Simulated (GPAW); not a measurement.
**LiBr (SMILES [Li][Br]): a chain of runs**

Wanted: a geometry optimisation (PBE-D3(0)/dzp), then vibrational wavenumbers (PBE-D3(0)/dzp), then the vertical excitations (TD-PBE/dzp) of LiBr. The job is set up through an ASE script.

The calculation is run with GPAW 26.7.0.

4 further runs of the same task are left out: 3 that didn't finish, 1 set aside as unsound or not needed.

**What was measured.**

From Huber and Herzberg, Constants of Diatomic Molecules, for the gas: bond length 2.17043 Å.

The runs below are set against these values where they give the same quantity.

**1. Starting point**

LiBr has 2 atoms, charge 0, and is taken as a singlet. SMILES: `[Li][Br]`. Geometry: relaxed at PBE0-D4/def2-TZVP. The run starts from this shape.

Bond lengths: Li1–Br2 2.172 Å.

**2. A geometry optimisation at PBE-D3(0)/dzp (scalar-relativistic datasets) (run 1)**

Contents of BrLi.xyz:

```xyz
2

Li    -0.910300     0.277700    -0.476100
Br     0.939700    -0.337900     0.480100
```

Contents of BrLi_relax.py:

```python
from ase.calculators.mixing import SumCalculator
from ase.io import read, write
from ase.optimize import LBFGS
from dftd3.ase import DFTD3
from gpaw import GPAW

atoms = read("BrLi.xyz")
atoms.set_cell([13.0, 13.0, 13.0])
atoms.center()

dft = GPAW(mode="lcao",
           h=0.16,
           basis="dzp",
           maxiter=150,
           symmetry="off",
           xc="PBE",
           poissonsolver={"name": "MomentCorrectionPoissonSolver", "poissonsolver": "fast", "moment_corrections": 9},
           txt="-")
atoms.calc = SumCalculator([DFTD3(method="PBE", damping="d3zero"), dft])

opt = LBFGS(atoms, trajectory="BrLi.traj")
converged = opt.run(fmax=0.05, steps=100)
print("Converged:", converged)
print(f"Final energy            {atoms.get_potential_energy():.5f} eV")
print(f"r(Br1-Li0)              {atoms.get_distance(1, 0):.4f} Ang")
write("relaxed.xyz", atoms)
```

On the command line:

```sh
python3 BrLi_relax.py
```

Log:

```text
[...]
Number of symmetries: 1
[...]
  Number of IBZ points: 1
[...]
basis functions: 18
Spin-components: 1 (collinear spins)
Bands:           8
[...]
  Valence electrons: 8.0
[...]
  Grid points: [80 80 80]
  Charge: 0.0  # |e|
[...]
    cutoffs:
[...]
occupation numbers:
  # Zero width
[...]
xc functional:
  name: PBE with 2 nearest neighbor stencil
[...]
|iter     |     time |      energy | eigst |  dens |
[...]
|iter:   1| 00:00:31 |   -4.855076 |      c|       |
[...]
Converged in 8 steps
[...]
dipole moment: (-1.225655, 0.407827, -0.633476)  # |e|*Ang
Fermi level: -3.100
[...]
Converged in 4 steps
[...]
|iter:   6| 00:01:35 |   -3.965187c|      c| -5.10c|
Converged in 6 steps
[...]
Energy contributions relative to reference atoms: (reference = -71105.035549)
Energy contributions:
  Kinetic:          14.006496
  Coulomb:         -11.272590
  Zero:             -0.005957
  External:          0.000000
  Xc:               -6.693136
  Entropy:           0.000000
  Spinorbit:         0.000000
  ----------------------------
  Free energy:      -3.965187
  Extrapolated:     -3.965187
dipole moment: (-1.238535, 0.411844, -0.639871)  # |e|*Ang
Fermi level: -3.098
Eigenvalues  # (at kpt = [0.000, 0.000, 0.000])
| band index |      eig [eV] | occ [0-2] |
|------------|---------------|-----------|
|          0 |       -16.620 |     2.000 |
|          1 |        -5.488 |     2.000 |
|          2 |        -4.700 |     2.000 |
|          3 |        -4.700 |     2.000 |
|          4 |        -1.497 |     0.000 |
|          5 |         2.784 |     0.000 |
|          6 |         2.784 |     0.000 |
|          7 |         4.577 |     0.000 |
Gap: 3.203 eV
Transition (v -> c):
[...]
Forces  # eV/Ang
|        x |        y |        z |
|----------|----------|----------|
| -0.00040 | -0.00009 |  0.00005 |  # Li   0
|  0.00233 |  0.00497 | -0.00367 |  # Br   1
Force computation time: 0.436  # s
LBFGS:    2 hh:mm:ss       -3.966289        0.007173
Converged: True
Final energy            -3.96629 eV
r(Br1-Li0)              2.1894 Ang
```

Run time: 95 s. Hardware: 1 thread of Intel Xeon at 2.70GHz, shared host; peak memory 1.6 GiB.

The path in brief:

| step | energy from the first frame kept (eV) | largest force (eV/Å) |
| --- | --- | --- |
| 0 | 0.0000 | 0.1520 |
| 1 | -0.0006 | 0.1153 |
| 2 | -0.0014 | 0.0072 |

After the run. Bond lengths: Li1–Br2 2.189 Å.

**3. The harmonic vibrations at PBE-D3(0)/dzp (scalar-relativistic datasets, shape linear) (run 2)**

Contents of relaxed.xyz:

```xyz
2
Lattice="13.0 0.0 0.0 0.0 13.0 0.0 0.0 0.0 13.0" Properties=species:S:1:pos:R:3:forces:R:3 energy=-3.9662885331197635 pbc="F F F"
Li       5.56735014       6.81032860       6.01796718      -0.00383133       0.00105471      -0.00171680
Br       7.43277781       6.19000028       6.98174884       0.00575867       0.00383126      -0.00190015
```

Contents of vib.py:

```python
from ase.calculators.mixing import SumCalculator
from ase.io import read
from ase.thermochemistry import IdealGasThermo
from ase.vibrations import Vibrations
from dftd3.ase import DFTD3
from gpaw import GPAW

# Geometry
system = read("relaxed.xyz")

# Calculator
dft = GPAW(mode="lcao",
           basis="dzp",
           h=0.16,
           xc="PBE",
           convergence={"density": 1e-05},
           maxiter=150,
           poissonsolver={"name": "MomentCorrectionPoissonSolver", "poissonsolver": "fast", "moment_corrections": 9},
           symmetry="off",
           txt="brli.txt")
system.calc = SumCalculator([DFTD3(method="PBE", damping="d3zero"), dft])

energy = system.get_potential_energy()
vib = Vibrations(system, delta=0.01, nfree=4)
vib.run()
vib.summary()
freqs = vib.get_frequencies()
zpe = vib.get_zero_point_energy()

thermo = IdealGasThermo(vib_energies=vib.get_energies(), potentialenergy=energy, atoms=system, geometry="linear",
                        symmetrynumber=1, spin=0.0, ignore_imag_modes=True)
H = thermo.get_enthalpy(400.0, verbose=False)
S = thermo.get_entropy(400.0, 100000.0, verbose=False)
G = thermo.get_gibbs_energy(temperature=400.0, pressure=100000.0)
```

On the command line:

```sh
python3 vib.py
```

Log:

```text
---------------------
  #    meV     cm^-1
---------------------
  0    4.9i     39.7i
  1    3.1i     24.6i
  2    2.1i     16.6i
  3    0.6       5.1
  4    2.0      16.4
  5   72.4     583.8
---------------------
Zero-point energy: 0.038 eV
Enthalpy components at T = 400.00 K:
===============================
Enthalpy components at T = 400.00 K:
===============================
E_pot                 -3.966 eV
E_ZPE                  0.036 eV
Cv_trans (0->T)        0.052 eV
Cv_rot (0->T)          0.034 eV
Cv_vib (0->T)          0.010 eV
-------------------------------
U                     -3.834 eV
===============================
(C_v -> C_p)           0.034 eV
-------------------------------
H                     -3.799 eV
===============================

Entropy components at T = 400.00 K and P = 100000.0 Pa:
=================================================
{"":15s}{"S":13s}     {"T*S:13s}
S_trans (1 bar)    0.0017685 eV/K        0.707 eV
S_rot              0.0006225 eV/K        0.249 eV
S_elec             0.0000000 eV/K        0.000 eV
S_vib              0.0000365 eV/K        0.015 eV
S (1 bar -> P)    -0.0000000 eV/K       -0.000 eV
-------------------------------------------------
S                  0.0024276 eV/K        0.971 eV
=================================================

Free energy components at T = 400.00 K and P = 100000.0 Pa:
=======================
    H         -3.799 eV
 -T*S         -0.971 eV
-----------------------
    G         -4.770 eV
=======================
```

brli.txt:

```text
__  _  _
 | _ |_)|_||  |
 |__||  | ||/\| - 26.7.0

units:  Angstrom and eV
cores:  1
OpenMP: False

Versions:
  Python: 3.12.14
  ASE:    3.29.0
  Numpy:  2.5.5
  Scipy:  1.18.1
  Libxc:  7.0.0

[... 3 lines left out ...]
  convergence={'density': 1e-05},
[... 153 lines left out ...]
Reference energy: -71105.035549  # eV
[... 116 lines left out ...]
convergence criteria:
[... 16 lines left out ...]
Converged in 7 steps
[... 15 lines left out ...]
dipole moment: (-1.239152, 0.412049, -0.646830)  # |e|*Ang
[... 67 lines left out ...]
- Maximum [total energy] change in last 3 cyles: 0.0005 eV / valence electron
[... 26 lines left out ...]
  Free energy:      -3.964924
[... 2 lines left out ...]
dipole moment: (-1.239776, 0.412256, -0.653796)  # |e|*Ang

Fermi level: -3.097
Eigenvalues  # (at kpt = [0.000, 0.000, 0.000])
| band index |      eig [eV] | occ [0-2] |
|------------|---------------|-----------|
|          0 |       -16.608 |     2.000 |
|          1 |        -5.481 |     2.000 |
|          2 |        -4.687 |     2.000 |
[... 4 lines of this table left out ...]
|          7 |         4.567 |     0.000 |

Gap: 3.180 eV
Transition (v -> c):
  (s=0, k=0, n=3, [0.00, 0.00, 0.00]) -> (s=0, k=0, n=4, [0.00, 0.00, 0.00])
No difference between direct/indirect transitions
vacuum-level: 0.000  # V

Forces  # eV/Ang
|        x |        y |        z |
|----------|----------|----------|
|  0.05904 | -0.01985 |  0.03135 |  # Li   0
| -0.05696 |  0.02442 | -0.02611 |  # Br   1

Force computation time: 0.199  # s

timing:  # [seconds]
  Total:  641.297  # ━━━━━━━━━━━━━━━━━━━━━━━━━━━━━━━━━━━━━━━━━━━━━━━━━━━━━━━━
  Init:    31.612  # ━━━
  SCF:    514.701  # ━━━━━━━━━━━━━━━━━━━━━━━━━━━━━━━━━━━━━━━━━━━━━
  Forces:   5.541  # ╸
  Move:    89.091  # ━━━━━━━━
```

Wall time 11 min (1 thread of Intel Xeon at 2.70GHz, shared host); peak memory 1.7 GiB.

**4. The excited states at TD-PBE/dzp (scalar-relativistic datasets, kernel RPA, restrict {'jend': 7}) (run 3)**

relaxed.xyz is that of step 3.

Contents of BrLi.py:

```python
from ase.io import read
from ase.units import Hartree
from gpaw import GPAW
from gpaw.lrtddft import LrTDDFT

# Structure
molecule = read("relaxed.xyz")

# GPAW settings
calc = GPAW(mode="lcao",
            basis="dzp",
            h=0.16,
            xc="PBE",
            nbands="nao",
            maxiter=150,
            poissonsolver={"name": "MomentCorrectionPoissonSolver", "poissonsolver": "fast", "moment_corrections": 9},
            symmetry="off",
            legacy_gpaw=True,
            txt="-")
molecule.calc = calc
molecule.get_potential_energy()

# Linear-response TDDFT
lr = LrTDDFT(calc, xc="RPA", nspins=2, restrict={"jend": 7}, txt="lr.txt")
lr, triplets = lr.singlets_triplets()
triplets.diagonalize()
lr.diagonalize()
energies = [x.get_energy() * Hartree for x in lr][:10]
strengths = [x.get_oscillator_strength()[0] for x in lr][:10]
for n, (e, f) in enumerate(zip(energies, strengths), 1):
    print(f'{n:3d} {e:8.3f} eV  f = {f:.4f}')
e_triplets = [x.get_energy() * Hartree for x in triplets][:10]
print('Triplets (eV):', [round(e, 3) for e in e_triplets])
lr.analyse(range(4))
```

On the command line:

```sh
python BrLi.py > BrLi.log
```

Log:

```text
___ ___ ___ _ _ _
 |   |   |_  | | | |
 | | | | | . | | | |
 |__ |  _|___|_____|  26.7.0
 |___|_|

units:  Angstrom and eV
cores:  1
OpenMP: False

Versions:
  Python: 3.12.14
  ASE:    3.29.0
  Numpy:  2.5.5
  Scipy:  1.18.1
  Libxc:  7.0.0

Input parameters:
  basis: dzp
  h: 0.16
  maxiter: 150
  mode: lcao
  nbands: nao
  poissonsolver: {moment_corrections: 9,
                  name: MomentCorrectionPoissonSolver,
                  poissonsolver: fast}
  symmetry: off
  xc: PBE

System changes: positions, numbers, cell, pbc, initial_charges, initial_magmoms

Initialize ...

species:
  Li:
    name:    Lithium
    Z:       3.0
    valence: 1
    core:    2
    charge:  0.0  # [|e|]
[... 60 lines left out ...]
Reference energy: -71105.035549  # eV
[... 4 lines left out ...]
 Maximum [total energy] change in last 3 cyles: 0.0005 eV / valence electron
[... 14 lines left out ...]
       k-points in crystal coordinates                weights
[... 121 lines left out ...]
Converged after 9 iterations.
[... 13 lines left out ...]
Free energy:     -3.965187
[... 58 lines left out ...]
Effective grid spacing dv^(1/3) = 0.1625

iter:   1 hh:mm:ss    -3.965187        c      c
iter:   2 hh:mm:ss    -3.965187        c      c
iter:   3 hh:mm:ss    -3.965187c       c      c

Converged after 3 iterations.

Dipole moment: (-1.238340, 0.411778, -0.639769) |e|*Ang

Energy contributions relative to reference atoms: (reference = -71105.035549)

Kinetic:        +14.009821
Potential:      -11.275579
External:        +0.000000
XC:              -6.692892
Entropy (-ST):   +0.000000
Local:           -0.006537
SIC:             +0.000000
--------------------------
Free energy:     -3.965187
Extrapolated:    -3.965187

 Band  Eigenvalues  Occupancy
    0    -16.62029    2.00000
    1     -5.48864    2.00000
    2     -4.69990    2.00000
[... 14 lines of this table left out ...]
   17     27.60646    0.00000

Fermi level: -3.09848

Gap: 3.203 eV
Transition (v -> c):
  (s=0, k=0, n=3, [0.00, 0.00, 0.00]) -> (s=0, k=0, n=4, [0.00, 0.00, 0.00])
No difference between direct/indirect transitions
IndexError: list index out of range
```

It took 61 s on 1 thread of Intel Xeon at 2.70GHz, shared host; peak memory 1 GiB.

The run ended with an error.

**5. Results**

```
                                                                                  quantity                value
              run 1, PBE-D3(0)/dzp: energy as printed (from the program's reference atoms)           -3.9663 eV
                                                       run 1, PBE-D3(0)/dzp: dipole moment               6.98 D
                                                         run 1, PBE-D3(0)/dzp: HOMO energy             -4.70 eV
                                                         run 1, PBE-D3(0)/dzp: LUMO energy             -1.50 eV
                                                       run 1, PBE-D3(0)/dzp: HOMO–LUMO gap              3.20 eV
                                                         run 1, PBE-D3(0)/dzp: bond length              2.189 Å
                                                   run 1, PBE-D3(0)/dzp: dispersion energy         -0.11 kJ/mol
                                                 run 2, PBE-D3(0)/dzp: harmonic wavenumber             584 cm⁻¹
                                                   run 2, PBE-D3(0)/dzp: zero-point energy           3.5 kJ/mol
run 2, PBE-D3(0)/dzp: ideal-gas entropy at 400 K and 100000 Pa (symmetry number 1 as used)     56.0 cal/(mol K)
                                                                         run 3, TD-PBE/dzp  no result (crashed)
```

In words: The optimisation (run 1, PBE-D3(0)/dzp) took 2 steps and changed the energy by -0.001 eV. At PBE-D3(0)/dzp: The measured bond length is 2.170 Å (Huber and Herzberg, Constants of Diatomic Molecules); the computed value is 0.019 Å (0.9 %) too high. The one mode (run 2, PBE-D3(0)/dzp) is real, so the shape is a minimum at this level. 1 of the 3 runs did not end normally.
